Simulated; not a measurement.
# Br: properties of a relaxed candidate, part 3 of 3

The task, for Br: see whether it has a gap, which orbitals make up the states near it and how charge is shared, tighten the relaxation, compute its phonons and repeat the electronic structure at other levels of theory.

DFT PBE, scalar-relativistic, plane waves, PAW. Earlier steps stand in the parts before.

### 6 The same geometry with r2SCAN

Contents of input.yaml:

```yaml
crystal:
  lattice:
    - [2.8690640849, 0.0, 0.0]
    - [0.0, 2.8690640849, 0.0]
    - [0.0, 0.0, 23.8]
  atoms:
    - { symbol: Br, position: [0.5, 0.5, 0.2941176471] }
  periodic: [true, true, false]
basis:
  ecutwfc: 500
kpoints:
  mp_grid: { grid: [20, 20, 1] }
  band_path:
    path: [[0.0, 0.0, 0.0], [0.0, 0.5, 0.0], [0.5, 0.5, 0.0], [0.0, 0.0, 0.0]]
    npoints: 14
hamiltonian:
  xc: r2scan
scf:
  occupations: { method: gaussian, width: 0.1 }
  n_extra_bands: 6
output:
  forces: true
  stress: true
  eigenvalues: true
  populations: true
  dos: { projected: true, de: 0.02, nscf_kmesh: { grid: [24, 24, 1] } }
  bader: true
  write_density: true
  write_potential: true
  elf: true
  volumetric_format: npy
```

On the command line:

```
$ dft run input.yaml --threads 1 --pin off --max-ram 2048MiB --backend cpu --events-out ev --progress --plain --runs-dir out
```

The log of the run:

```text
Warning: RAYON_NUM_THREADS=1 ignored (pool sized by the plan → 1); use --threads N
scf.n_extra_bands = 6 over 4 filled bands (N_el = 7.0): the run solves 10 bands
Engine: dft, aarch64-unknown-linux-gnu
Pseudopotentials: kind: paw
Pseudopotential: Br, paw, valence charge 7, recommended cutoff 500 eV (meta_gga), Br.paw
Functional definition: r2SCAN
  parameter k0 = 0.174
  parameter k1 = 0.065
  parameter a1 = 4.9479
  exchange = r2scan_x(k0 = k0, k1 = k1, a1 = a1)
  correlation = r2scan_c
Crystal: 1 atoms, lattice volume = 195.910 Å³
Basis set: ecut = 500 eV, 5007 PW (Γ), exchange–correlation on 96×96×720 points (64 copies of the dense FFT grid, shifted against one another)
Bands: 10, of which v1, the nominal top of the filled ones, is band 4 counted from 1 (3 counted from 0)
Symmetry: 16 space group operations
Space group: P4/mmm (ITA 123), of the structure as read, at distance tolerance 5.8e-5 Å
k-points: 66 of 400
Non-local potential: Br, projectors of the file, l = 0: 2, l = 1: 2, l = 2: 2
PAW form: soft (Blöchl's): semilocal exchange-correlation on the pseudo side does not see the compensation charge
PAW frozen core: Br, regenerated for the run's functional (the file was generated under x = pbe(κ = 0.804, μ = 0.2195149727645171), c = pbe(β = 0.06672455060314922))
PAW one-centre angular grid: Br, 302 points (default); XC on 160 Gauss nodes
Initial density: superposition of atomic densities (neutral atoms: chi_scale 0, normalization atom), corrected by the library's trained network
Initial wavefunctions: pseudopotential atomic-orbital guess
Functional: x = r2scan, c = r2scan; τ floored in thin density (d = 2e-4 eV/Å³)
SCF iter   1: F=—  HF=-2792.577920 eV  |F-HF|=—  |Δ(HF+E_count)|=         —  Δρ=4.69e-4  dr2=4.59e-4  dr2_τ=2.36e-3  ethr=1.77e-3  ⟨swp⟩=10.3  Hψ=7140  notcnv=0  defer=3
preconditioner: auto → LDOS  [metal: Δε(μ)=0.031 eV  Ē_g=11.604 eV  σ=0.100 eV  W_gap=0.17  n_scr=10 (ndim 8)  ℏωp=5.9 eV  f_vac=0.800  D(μ)=0.79/eV (n_scr^D=6)  β→1.0]
SCF iter   2: F=—  HF=-2792.581811 eV  |F-HF|=—  |Δ(HF+E_count)|=   3.89e-3  Δρ=1.39e-4  dr2=6.77e-5  dr2_τ=6.11e-6  ethr=6.56e-6  ⟨swp⟩=3.9  Hψ=2204  notcnv=0  defer=121
SCF iter   3: F=—  HF=-2792.581833 eV  |F-HF|=—  |Δ(HF+E_count)|=   2.16e-5  Δρ=3.76e-5  dr2=1.58e-6  dr2_τ=5.39e-7  ethr=9.67e-7  ⟨swp⟩=2.1  Hψ=802  notcnv=0  defer=121
iter 4 did not close the SCF: its close was put off for the readings that it lacked (scf_convergence_deferred on its scf_iter line)
SCF iter   4: F=-2792.581838 eV  HF=-2792.581838 eV  |F-HF|=2.62e-8  |Δ(HF+E_count)|=   5.53e-6  Δρ=6.09e-6  dr2=8.73e-8  dr2_τ=4.84e-9  ethr=2.26e-8  ⟨swp⟩=3.3  Hψ=968  notcnv=0  defer=121
iter 5 did not close the SCF: its close was put off for the readings that it lacked (scf_convergence_deferred on its scf_iter line)
SCF iter   5: F=-2792.581838 eV  HF=-2792.581838 eV  |F-HF|=6.79e-9  |Δ(HF+E_count)|=   3.80e-8  Δρ=1.03e-6  dr2=1.29e-9  dr2_τ=1.40e-10  ethr=1.25e-9  ⟨swp⟩=2.5  Hψ=871  notcnv=0  defer=121
SCF iter   6: F=-2792.581838 eV  HF=-2792.581838 eV  |F-HF|=3.47e-10  |Δ(HF+E_count)|=   6.44e-9  Δρ=1.31e-7  dr2=3.58e-11  dr2_τ=1.55e-12  ethr=1.85e-11  ⟨swp⟩=17.8  Hψ=6889  notcnv=0
SCF 1 converged in 6 iterations: F = -2792.581838 eV  dr2 = 3.58e-11
NSCF: frozen V_eff on 43 k-points
NSCF: frozen V_eff on 91 k-points
WARN: The output density's exchange-correlation potential varies sharply where the density is thin. Do not read a vacuum level from v_tot or v_xc, or from such a field of the output density. On a cell that repeats whose density bears no net charge and no dipole along the vacuum's axis use v_es (v_loc + v_h of the components); under efield.dipole_correction with no amplitude use v_es + v_field, which holds any external_charges[].barrier, or the levels of the report's work_function block, which leave it out; under a non-zero efield.amplitude the vacuum is tilted and has no level; on a cell that repeats and bears such a dipole with no correction it is tilted too, and efield.dipole_correction with no amplitude gives each side of its ramp a level where efield: is served; in a cell that repeats whose density bears a net charge (total_charge, or a fill off its count) it is curved and has none; of a slab under crystal.periodic whose density bears no net charge use v_es, which has a level on each side, short of where the two are joined; of another it falls or rises all the way out and has none; of a slab beside external_charges read slab_vacuum_level instead, which it has where they leave it neutral. The grid or the basis barely resolves most such structure, and the values can differ between equally converged runs; as a rule a tighter scf.convergence.dr2_threshold does not remove it. Where the density itself ripples (under the LDA too) a higher basis.ecutwfc lessens it. The files hold the spikes' plane waves up to the density's cutoff. Files: v_tot_of_output_density and the like, and their columns of v_z.tsv (output.write_potential); v_xc_of_output_density and the like, and their columns of v_comp_z.tsv (output.write_potential_components). Measured: with its Gaussian average of σ = 0.25 Å subtracted twice, the exchange-correlation potential is over 0.1 eV at 83 of the grid points where the equally averaged density (valence and model cores) is under 1e-3 e/Å³, and 0.125 eV at the most among them, at an averaged density of 9.9e-4 e/Å³. The input density's (outcome.potential() and, of a run that writes arrays, v_tot and v_xc) is over 0.1 eV, so measured, at 80 points of its own thin density, 0.124 eV at the most. See output.write_potential in the manual, Limitations
SCF converged after 6 iterations
Free energy (F): -2792.581838 eV
Harris-Foulkes:  -2792.581838 eV  (|F-HF|=3.47e-10)
Internal energy: -2792.577870 eV  (E = F + TS)
E sigma→0 (E₀):  -2792.579854 eV
Entropy (-TS):   -0.003968 eV (-3.968 meV/atom)
Fermi energy:    -6.351399 eV
--- Per-component energies (eV) ---
  E_band       = -88.827620
  E_kinetic    = 131.495702
  E_local      = -3021.660424  (includes V_loc(G=0)·N_el)
  E_nonlocal   = 69.853310
  E_hartree    = 1424.338272
  E_xc         = -248.442254
  E_vxc        = -111.856969  (∫ρ·V_xc dr)
  E_paw        = -2270.677026  (= ΣΔE_a)
  E_vpaw       = -11.206307  (= ΣTr[D̂ρ^β])
  E_aug_tail   = -0.000000  (compensation charges beyond the density's cutoff)
  E_vtau       = 5.870483  (kinetic-family band-sum trace: ∫τ·v_τ [+ j·A + Jᵃ·Aᵃ] dr)
  E_ewald      = 1122.672744
  E_core_change = -0.158194  (= ΣΔE_core)
  E_smearing   = -0.003968  (= −TS)
  E_closure    = -0.000000  (closes the sum)
  Σ components = -2792.581838   (vs F -2792.581838, Δ=0.00e0)
--- Forces (eV/Å), atoms counted from 1 ---
  atom   1  Br     0.00000000     0.00000000     0.00000000
  max |Σ_I F_I| component: 6.31e-30 eV/Å
--- 2D stress c σ (N/m, compression-positive) ---
       -0.250092       0.000000       0.000000
        0.000000      -0.250092       0.000000
        0.000000       0.000000       0.000000
  P = ½ c Tr σ = -0.2501 N/m
--- Band table (eV; the first three rows and the last of 66) ---
  k-point 0: bands = ["-23.0052", "-9.8971", "-5.4881", "-5.4881", "-0.6458 (-0.6467°)", "0.1083", "0.5840", "0.9976", "1.9712", "2.6164"]
  k-point 1: bands = ["-22.9756", "-9.8674", "-5.7573", "-5.4671", "-0.5957 (-0.5967°)", "0.1522", "0.6307", "1.0406", "2.0193", "2.6567"]
  k-point 2: bands = ["-22.8880", "-9.7796", "-6.4588", "-5.4055", "-0.4500 (-0.4510°)", "0.2834 (0.1814°)", "0.7696", "1.1689", "2.1602", "2.7756"]
  k-point 65: bands = ["-19.9178", "-10.7829", "-10.7829", "-7.0462", "-0.1628", "4.1839", "4.1839", "7.3000 (7.3000°)", "7.6486", "8.7533"]
  ° read free of the cell's end (the report's vacuum.weakly_bound_levels)
--- Löwdin populations: 1 site ---
  site symbol       q [e]
     0     Br      6.9753
  spilling = 0.003528 (of n_electrons = 7.000000)
--- Bader charges: 1 site ---
  site symbol  charge [e]  shift [e]
     0     Br      0.0000     0.0000
  estimated error of the sums over rays = 3.6e-4 e
```

It took 53 s on 1 thread of Arm Neoverse V1, shared host; peak memory 0.88 GiB.

Site by site:

| atom | Löwdin electrons | Bader charge (e) | Bader volume (Å³) |
| --- | --- | --- | --- |
| Br1 | 6.98 | +0.00 | 31.7 |

bands.tsv at the labelled points (eV, zero at the Fermi level; the bands nearest the Fermi level):

```
point  band 2  band 3  band 4  band 5  band 6  band 7
    Γ   -3.55    0.86    0.86    5.71    6.46    6.93
    X   -5.85   -2.00    1.85    7.37   10.02   10.55
    M   -4.43   -4.43   -0.69    6.19   10.54   10.54
    Γ   -3.55    0.86    0.86    5.71    6.46    6.93
```

Counts of states by energy window (eV from the Fermi level), total and by projection:

```
from  to  total  Br 4p
  -8  -7   0.00   0.00
  -7  -6   0.00   0.00
  -6  -5   0.45   0.44
  -5  -4   0.75   0.73
  -4  -3   0.83   0.81
  -3  -2   1.23   1.21
  -2  -1   1.17   1.16
  -1   0   0.57   0.55
   0   1   0.59   0.58
   1   2   0.41   0.41
   2   3   0.00   0.00
   3   4   0.00   0.00
   4   5   0.00   0.00
   5   6   0.08   0.00
```

Below -8 eV lie 2 or so more states.

Density in a lattice plane of the grid's cell (edges 2.87 and 23.80 Å, at 0.500 of the third edge), which holds Br.

Ten even steps from '0' (0.00 e/Å³) to '9' (1.01 e/Å³):
```
000000
000000
000000
000000
000000
000000
000000
000000
000000
000000
000000
000000
001110
269396
013531
000000
000000
000000
000000
000000
```
Columns run along the first of these edges and rows up along the second, over one cell in 6 and 20 even steps from the bottom left corner. Atoms in the plane (fractional): Br at (0.50, 0.29).

ELF in the same plane.

Values, 12 rows by 6 columns:
```
0.00 0.00 0.00 0.00 0.00 0.00
0.00 0.00 0.00 0.00 0.00 0.00
0.00 0.00 0.00 0.00 0.00 0.00
0.00 0.00 0.00 0.00 0.00 0.00
0.00 0.00 0.00 0.00 0.00 0.00
0.00 0.00 0.00 0.00 0.00 0.00
0.00 0.00 0.01 0.02 0.01 0.00
0.10 0.60 0.90 0.93 0.90 0.60
0.08 0.55 0.88 0.92 0.88 0.55
0.00 0.00 0.01 0.01 0.01 0.00
0.00 0.00 0.00 0.00 0.00 0.00
0.00 0.00 0.00 0.00 0.00 0.00
```
Columns run along the first of these edges and rows up along the second, over one cell in 6 and 12 even steps from the bottom left corner. Atoms in the plane (fractional): Br at (0.50, 0.29).

Both are smooth fields of the valence electrons: close to the nuclei they are not physical.

The highest ELF values outside the cores: 0.93 beside Br, off the lines to its neighbours, 0.8 Å from Br.

### 7 Changing settings: ecutwfc 200 eV, occupations.method tetrahedron_uncorrected, width left out

Contents of input.yaml:

```yaml
crystal:
  lattice:
    - [2.8690640849, 0.0, 0.0]
    - [0.0, 2.8690640849, 0.0]
    - [0.0, 0.0, 23.8]
  atoms:
    - { symbol: Br, position: [0.5, 0.5, 0.2941176471] }
  periodic: [true, true, false]
basis:
  ecutwfc: "200 eV"
kpoints:
  mp_grid: { grid: [20, 20, 1] }
hamiltonian:
  xc: r2scan
scf:
  occupations: { method: tetrahedron_uncorrected }
output:
  forces: true
  eigenvalues: true
  stress: true
```

On the command line:

```
$ dft run input.yaml --threads 1 --pin off --max-ram 2048MiB --backend cpu --events-out ev --progress --plain --runs-dir out
```

The log of the run, shortened:

```text
Warning: basis.ecutwfc = 200 eV is below the records' recommended 500 eV, and the density's cutoff is lower with it unless basis.ecutrho_ratio is high enough to keep the records' density cutoff: compare with a run at a higher cutoff
Warning: RAYON_NUM_THREADS=1 ignored (pool sized by the plan → 1); use --threads N
[...]
[... 3 set-up lines as earlier in the session ...]
[...]
Crystal: 1 atoms, lattice volume = 195.910 Å³
[...]
  atom   1  Br     0.00000000     0.00000000     0.00000000
[...]
--- 2D stress c σ (N/m, compression-positive) ---
       -0.056889       0.000000       0.000000
        0.000000      -0.056889       0.000000
        0.000000       0.000000       0.000000
  P = ½ c Tr σ = -0.0569 N/m
--- Band table (eV; the first three rows and the last of 66) ---
  k-point 0: bands = ["-22.7671", "-9.9549", "-5.5605", "-5.5605", "-0.7003 (-0.7015°)", "-0.0498 (-0.1081°?)", "0.3999", "0.8382"]
[...]
  ° read free of the cell's end (the report's vacuum.weakly_bound_levels)
  °? not known for the slab's own: over its row's bound_up_to_ev there, or no deeper under its free states than its continued_xc_part_ev in size
```

It took 6.5 s on 1 thread of Arm Neoverse V1, shared host; peak memory 0.39 GiB.

| run | ending | energy change | gap (eV) | force (eV/Å) | cycles | time |
| --- | --- | --- | --- | --- | --- | --- |
| step 6 | converged | 0 | 0.00 | 0.00 | 6 | 53 s |
| variant | converged | +1.02 eV/atom (σ→0) | 0.00 | 0.00 | 6 | 6.5 s |

Changing the cutoff and smearing moves the energy by +1.02 eV/atom (σ→0 values). More than one kind of setting changed, and this run alone doesn't tell their shares apart. The log warns that the cutoff is under what these potentials recommend, so the shift holds truncation error. These settings are too coarse to quote as the system's properties.

### 8 Comparison of the levels of theory

| level | gap (eV) | pressure (GPa) | CPU time | against the first |
| --- | --- | --- | --- | --- |
| PBE | 0.00 | n/a | 24 s | × 1 |
| r2SCAN | 0.00 | n/a | 53 s | × 2.2 |

All at the geometry relaxed with the first.

### 9 Results

The summary covers parts 1 to 3.

| quantity | value |
| --- | --- |
| gap | none (metal) |
| states at the Fermi level | 0.46 per eV per cell |
| Bader charges | Br +0.00 e |
| highest frequency on the q mesh | 188 cm⁻¹ |
| zero-point energy | 19.2 meV/atom |
| S and C_V at 300 K | 5.55 and 2.92 k_B/atom |
| gap (r2SCAN) | none (metal) |
| states at the Fermi level (r2SCAN) | 0.44 per eV per cell |
| Bader charges (r2SCAN) | Br +0.00 e |

**Reading.** It comes out metallic. Of the projected weight within 0.25 eV of the Fermi level, the largest part is Br 4p (98 %). No mode on the 2×2×1 mesh is imaginary. The q mesh is coarse, so values between its points are rough. At 300 K the heat capacity has reached 97 % of the Dulong–Petit value, so most modes are already excited. All levels find a metal. r2SCAN cost 2.2 times the CPU time of PBE on a shared host. The final runs have no spin polarisation, so no magnetic state was tried and one may lie lower. In a metal such response values depend on mesh and smearing, which were not converged here.
